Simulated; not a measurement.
**CH₅FN₂SSi: one molecule under many settings**

Aim: run CH₅FN₂SSi under a spread of inputs, and see what each costs and gives.

Program: an electronic-structure code, Gaussian basis. Level of theory: the settings change from run to run. These are calculated values, not measurements.

### Step 1. The molecule

An earlier PBE0-D4 in a triple-zeta def2 set relaxation fixed the geometry.

SMILES `N=C(F)S[SiH2]N`, 11 atoms, charge 0, spin multiplicity 1.

Atoms are counted from 1 here; the program's logs count them from 0.

Bond lengths: N1–C2 1.244 Å, N1–H7 1.017 Å, C2–F3 1.358 Å, C2–S4 1.746 Å, S4–Si5 2.179 Å, Si5–N6 1.704 Å, Si5–H8 1.479 Å, Si5–H9 1.479 Å, N6–H10 1.007 Å, N6–H11 1.007 Å. Angles: C2–N1–H7 112.0°, N1–C2–F3 123.0°, N1–C2–S4 124.1°, F3–C2–S4 112.9°, C2–S4–Si5 101.4°, S4–Si5–N6 108.3°, S4–Si5–H8 108.8°, S4–Si5–H9 108.7°, N6–Si5–H8 109.1°, N6–Si5–H9 109.1°, H8–Si5–H9 112.7°, Si5–N6–H10 121.1°, Si5–N6–H11 121.2°, H10–N6–H11 111.7°.

Coordinates:

```
atom    x (Å)    y (Å)    z (Å)
  N1   2.8746  -1.3159   0.4916
  C2   1.7100  -0.8784   0.5091
  F3   0.8753  -1.0389   1.5686
  S4   0.9750  -0.0001  -0.8092
 Si5  -1.0147   0.3881  -0.0116
  N6  -1.9017   1.2511  -1.1834
  H7   3.1138  -1.7977   1.3551
  H8  -0.8863   1.2181   1.2057
  H9  -1.6836  -0.9054   0.2467
 H10  -1.7306   2.2290  -1.3499
 H11  -2.2667   0.7930  -2.0020
```

### Step 2. BLYP/def2-SVP

Input file in.yaml:

```yaml
crystal:
  periodic: [false, false, false]
  atoms:
    - {symbol: N, position_ang: [2.874633, -1.315868, 0.491567]}
    - {symbol: C, position_ang: [1.710048, -0.878414, 0.509085]}
    - {symbol: F, position_ang: [0.875320, -1.038902, 1.568627]}
    - {symbol: S, position_ang: [0.975044, -0.000054, -0.809203]}
    - {symbol: Si, position_ang: [-1.014727, 0.388128, -0.011647]}
    - {symbol: N, position_ang: [-1.901699, 1.251131, -1.183356]}
    - {symbol: H, position_ang: [3.113815, -1.797687, 1.355101]}
    - {symbol: H, position_ang: [-0.886257, 1.218113, 1.205657]}
    - {symbol: H, position_ang: [-1.683588, -0.905351, 0.246677]}
    - {symbol: H, position_ang: [-1.730552, 2.229022, -1.349914]}
    - {symbol: H, position_ang: [-2.266736, 0.792980, -2.001997]}
basis:
  gaussian: {orbitals: def2-SVP}
hamiltonian: {xc: {name: BLYP}}
```

Started as:

```console
$ dft run in.yaml --threads 4 --pin off --events-out ev --progress --plain --max-ram 10444MiB
```

The program printed:

```text
Functional definition: BLYP
  name "BLYP"
  cite "Becke, Phys. Rev. A 38, 3098 (1988) doi:10.1103/PhysRevA.38.3098"
  cite "Lee, Yang & Parr, Phys. Rev. B 37, 785 (1988) doi:10.1103/PhysRevB.37.785"
  parameter beta = 0.0042
  parameter a = 0.04918
  parameter b = 0.132
  parameter c = 0.2533
  parameter d = 0.349
  exchange = b88_x(beta = beta)
  correlation = lyp_c(a = a, b = b, c = c, d = d)
1341 factors; their error is unknown
mean field evaluation 1: about -25500.7098 eV, gradient 8.7e1 eV
mean field evaluation 2: about -25382.7001 eV, gradient 1.9e2 eV
mean field evaluation 4: about -25515.3649 eV, gradient 2.0e1 eV
mean field evaluation 8: about -25516.2068 eV, gradient 2.7e-1 eV
mean field evaluation 16: about -25516.1185 eV, gradient 3.9e-4 eV
mean field -25516.11853120 eV, -937.7000605754 hartree, gradient 7.9e-5 eV, S^2 0.000000; 0 other end points of the search recorded, 0 dependent functions left out
reference -25516.11889813 eV, -937.7000740597 hartree; 32, 32 occupied and 85, 85 virtual orbitals, 1341 factors
Total energy: -25516.11889813 eV, -937.7000740597 hartree
```

It took 1.6 s on 4 threads of AMD EPYC 7R43, shared host.

### Step 3. B3LYP5/aug-cc-pVTZ

Set apart from the defaults: atoms shaken by 0.03 Å, finite nuclei.

Input file in.yaml:

```yaml
crystal:
  periodic: [false, false, false]
  atoms:
    - {symbol: N, position_ang: [2.848408, -1.323428, 0.492934]}
    - {symbol: C, position_ang: [1.730149, -0.900873, 0.541208]}
    - {symbol: F, position_ang: [0.812576, -1.074842, 1.527839]}
    - {symbol: S, position_ang: [1.003538, 0.012541, -0.819326]}
    - {symbol: Si, position_ang: [-1.072715, 0.375506, -0.024732]}
    - {symbol: N, position_ang: [-1.941430, 1.242821, -1.156090]}
    - {symbol: H, position_ang: [3.094267, -1.797341, 1.381387]}
    - {symbol: H, position_ang: [-0.875269, 1.193285, 1.214024]}
    - {symbol: H, position_ang: [-1.633704, -0.912053, 0.215590]}
    - {symbol: H, position_ang: [-1.779455, 2.211911, -1.344353]}
    - {symbol: H, position_ang: [-2.277616, 0.821582, -2.049581]}
basis:
  gaussian: {orbitals: aug-cc-pVTZ, nuclear_model: gaussian}
hamiltonian: {xc: {name: B3LYP5}}
output: {forces: true}
```

Launched as before.

The program printed, shortened:

```text
Functional definition: B3LYP5
  name "B3LYP5"
  cite "Stephens, Devlin, Chabalowski & Frisch, J. Phys. Chem. 98, 11623 (1994) doi:10.1021/j100096a001"
  cite "Becke, Phys. Rev. A 38, 3098 (1988) doi:10.1103/PhysRevA.38.3098"
  cite "Lee, Yang & Parr, Phys. Rev. B 37, 785 (1988) doi:10.1103/PhysRevB.37.785"
  cite "Vosko, Wilk & Nusair, Can. J. Phys. 58, 1200 (1980) doi:10.1139/p80-159"
[...]
1825 factors; their error is unknown
[...]
mean field -25527.11472777 eV, -938.1041633456 hartree, gradient 6.4e-5 eV, S^2 0.000000; 0 other end points of the search recorded, 0 dependent functions left out
[...]
reference -25527.11505758 eV, -938.1041754661 hartree; 32, 32 occupied and 367, 367 virtual orbitals, 1825 factors
Total energy: -25527.11505758 eV, -938.1041754661 hartree
Atom 0 at     2.848408    -1.323428     0.492934 Å, force     3.862078    -1.862845     1.504464 eV/Å
Atom 1 at     1.730149    -0.900873     0.541208 Å, force    -4.096164     1.999184    -1.737501 eV/Å
Atom 2 at     0.812576    -1.074842     1.527839 Å, force     0.154883    -0.254542     0.767217 eV/Å
Atom 3 at     1.003538     0.012541    -0.819326 Å, force    -0.356950     0.009083     0.316181 eV/Å
Atom 4 at    -1.072715     0.375506    -0.024732 Å, force     1.928760     0.378319     0.849875 eV/Å
Atom 5 at    -1.941430     1.242821    -1.156090 Å, force    -1.380986    -0.036353    -2.409463 eV/Å
Atom 6 at     3.094267    -1.797341     1.381387 Å, force     0.130531     0.100165    -0.680344 eV/Å
Atom 7 at    -0.875269     1.193285     1.214024 Å, force    -0.220904    -0.180341    -0.283226 eV/Å
Atom 8 at    -1.633704    -0.912053     0.215590 Å, force    -0.571260    -0.862088     0.153943 eV/Å
Atom 9 at    -1.779455     2.211911    -1.344353 Å, force     0.145619     0.427389     0.223372 eV/Å
Atom 10 at    -2.277616     0.821582    -2.049581 Å, force     0.404393     0.282030     1.295482 eV/Å
Dipole moment:    -0.489132     0.178191    -0.032112 e Å
```

Wall time 21 s (4 threads of AMD EPYC 7R43, shared host); peak memory 2 GiB.

Largest force 4.878 eV/Å, dipole 2.51 D.

### Step 4. PBE-QIDH/6-31G

Options: multiplicity 3.

Input file in.yaml:

```yaml
crystal:
  periodic: [false, false, false]
  atoms:
    - {symbol: N, position_ang: [2.874633, -1.315868, 0.491567]}
    - {symbol: C, position_ang: [1.710048, -0.878414, 0.509085]}
    - {symbol: F, position_ang: [0.875320, -1.038902, 1.568627]}
    - {symbol: S, position_ang: [0.975044, -0.000054, -0.809203]}
    - {symbol: Si, position_ang: [-1.014727, 0.388128, -0.011647]}
    - {symbol: N, position_ang: [-1.901699, 1.251131, -1.183356]}
    - {symbol: H, position_ang: [3.113815, -1.797687, 1.355101]}
    - {symbol: H, position_ang: [-0.886257, 1.218113, 1.205657]}
    - {symbol: H, position_ang: [-1.683588, -0.905351, 0.246677]}
    - {symbol: H, position_ang: [-1.730552, 2.229022, -1.349914]}
    - {symbol: H, position_ang: [-2.266736, 0.792980, -2.001997]}
basis:
  gaussian: {orbitals: 6-31G}
magnetization: {spin_polarized: true, initial_magnetization: 2}
hamiltonian: {xc: {name: PBE-QIDH}}
output: {forces: true}
```

Launched as before.

The program printed, shortened:

```text
Functional definition: PBE-QIDH
  name "PBE-QIDH"
  cite "Brémond, Sancho-García, Pérez-Jiménez & Adamo, J. Chem. Phys. 141, 031101 (2014) doi:10.1063/1.4890314"
  cite "Perdew, Burke & Ernzerhof, Phys. Rev. Lett. 77, 3865 (1996) doi:10.1103/PhysRevLett.77.3865"
[...]
906 factors; integrals over basis functions are off by at most 2.6e-4 eV
[...]
mean field -25487.32592851 eV, -936.6419519426 hartree, gradient 4.9e-6 eV, S^2 2.014042; 3 other end points of the search recorded, 0 dependent functions left out
14 core orbitals not correlated: weight in the atoms' cores, before any rotation towards them, 1.000 or more for the frozen orbitals, at most 0.000 for the correlated occupied ones
reference -25487.32593905 eV, -936.6419523301 hartree; 19, 17 occupied and 39, 41 virtual orbitals, 906 factors
second order -15.22952938 eV of doubles, -0.00000000 eV of singles
[...]
Atom 1 at     1.710048    -0.878414     0.509085 Å, force   -10.557932     5.009071    -2.157830 eV/Å
Atom 2 at     0.875320    -1.038902     1.568627 Å, force    -1.636784    -0.521386     2.539207 eV/Å
Atom 3 at     0.975044    -0.000054    -0.809203 Å, force     1.346551    -0.052131    -1.004419 eV/Å
Atom 4 at    -1.014727     0.388128    -0.011647 Å, force    -0.717510    -0.424319     1.534086 eV/Å
Atom 5 at    -1.901699     1.251131    -1.183356 Å, force    -0.224554     0.752993    -1.472181 eV/Å
Atom 6 at     3.113815    -1.797687     1.355101 Å, force     0.534146    -0.173968    -0.070915 eV/Å
Atom 7 at    -0.886257     1.218113     1.205657 Å, force     0.096787     0.113758     0.131843 eV/Å
Atom 8 at    -1.683588    -0.905351     0.246677 Å, force    -0.020228    -0.198585    -0.008850 eV/Å
Atom 9 at    -1.730552     2.229022    -1.349914 Å, force    -0.231608     0.050953     0.145546 eV/Å
Atom 10 at    -2.266736     0.792980    -2.001997 Å, force    -0.249076     0.005589     0.125630 eV/Å
Dipole moment:    -0.498855     0.203298    -0.031698 e Å
```

It took 9.5 s on 4 threads of AMD EPYC 7R43, shared host.

Largest force 12.523 eV/Å, dipole 2.59 D, ⟨S²⟩ 2.014.

### Step 5. SVWN5/cc-pVTZ-DK

Options: coordinates scaled by 0.92, a grid of angular degree 47, high accuracy, the search for lower states set to off.

Input file in.yaml:

```yaml
crystal:
  periodic: [false, false, false]
  atoms:
    - {symbol: N, position_ang: [2.644663, -1.210598, 0.452242]}
    - {symbol: C, position_ang: [1.573244, -0.808141, 0.468358]}
    - {symbol: F, position_ang: [0.805295, -0.955789, 1.443137]}
    - {symbol: S, position_ang: [0.897040, -0.000049, -0.744467]}
    - {symbol: Si, position_ang: [-0.933549, 0.357078, -0.010715]}
    - {symbol: N, position_ang: [-1.749563, 1.151040, -1.088688]}
    - {symbol: H, position_ang: [2.864710, -1.653872, 1.246693]}
    - {symbol: H, position_ang: [-0.815357, 1.120664, 1.109205]}
    - {symbol: H, position_ang: [-1.548901, -0.832923, 0.226943]}
    - {symbol: H, position_ang: [-1.592108, 2.050701, -1.241921]}
    - {symbol: H, position_ang: [-2.085397, 0.729542, -1.841837]}
basis:
  gaussian: {orbitals: cc-pVTZ-DK, final_grid: {core_spheres: 20, valence_spheres: 16, degree: 47}}
hamiltonian: {xc: {name: SVWN5}}
accuracy: high
scf: {lower_state_search: off}
output: {forces: true}
```

Same command.

The program printed, shortened:

```text
Functional definition: SVWN5
  name "SVWN5"
  cite "Dirac, Proc. Camb. Phil. Soc. 26, 376 (1930) doi:10.1017/S0305004100016108"
  cite "Slater, Phys. Rev. 81, 385 (1951) doi:10.1103/PhysRev.81.385"
  cite "Vosko, Wilk & Nusair, Can. J. Phys. 58, 1200 (1980) doi:10.1139/p80-159"
[...]
4594 factors; integrals over basis functions are off by at most 8.2e-9 eV
[...]
mean field -25460.11988565 eV, -935.6421483085 hartree, gradient 2.8e-8 eV, S^2 0.000000; 0 other end points of the search recorded, 0 dependent functions left out
[...]
reference -25460.11988947 eV, -935.6421484489 hartree; 32, 32 occupied and 226, 226 virtual orbitals, 4594 factors
Total energy: -25460.11988947 eV, -935.6421484489 hartree
Relativity: scalar
Atom 0 at     2.644663    -1.210598     0.452242 Å, force     9.530451    -1.938442    -3.772312 eV/Å
[...]
Atom 2 at     0.805295    -0.955789     1.443137 Å, force    -3.910028    -0.808971     5.089563 eV/Å
Atom 3 at     0.897040    -0.000049    -0.744467 Å, force     0.689243     2.162223    -5.318659 eV/Å
Atom 4 at    -0.933549     0.357078    -0.010715 Å, force     1.055975    -1.298502     1.996776 eV/Å
Atom 5 at    -1.749563     1.151040    -1.088688 Å, force    -1.851215     0.298862     0.864858 eV/Å
Atom 6 at     2.864710    -1.653872     1.246693 Å, force     1.693722    -2.467304     4.024493 eV/Å
Atom 7 at    -0.815357     1.120664     1.109205 Å, force     0.242135     1.695767     2.647713 eV/Å
Atom 8 at    -1.548901    -0.832923     0.226943 Å, force    -1.422697    -2.739906     0.644954 eV/Å
Atom 9 at    -1.592108     2.050701    -1.241921 Å, force     0.726801     5.194564    -0.852191 eV/Å
Atom 10 at    -2.085397     0.729542    -1.841837 Å, force    -2.091977    -2.354437    -4.279829 eV/Å
Dipole moment:    -0.425080     0.171984    -0.023588 e Å
Checks for a lower state left out: stability, starts, cluster_reference, orbital_swaps, neighbouring_geometries, increment
```

Run time: 21 s. Hardware: 4 threads of AMD EPYC 7R43, shared host; peak memory 1.4 GiB.

Largest force 10.432 eV/Å, dipole 2.21 D.

(Continued in part 2 of 2.)
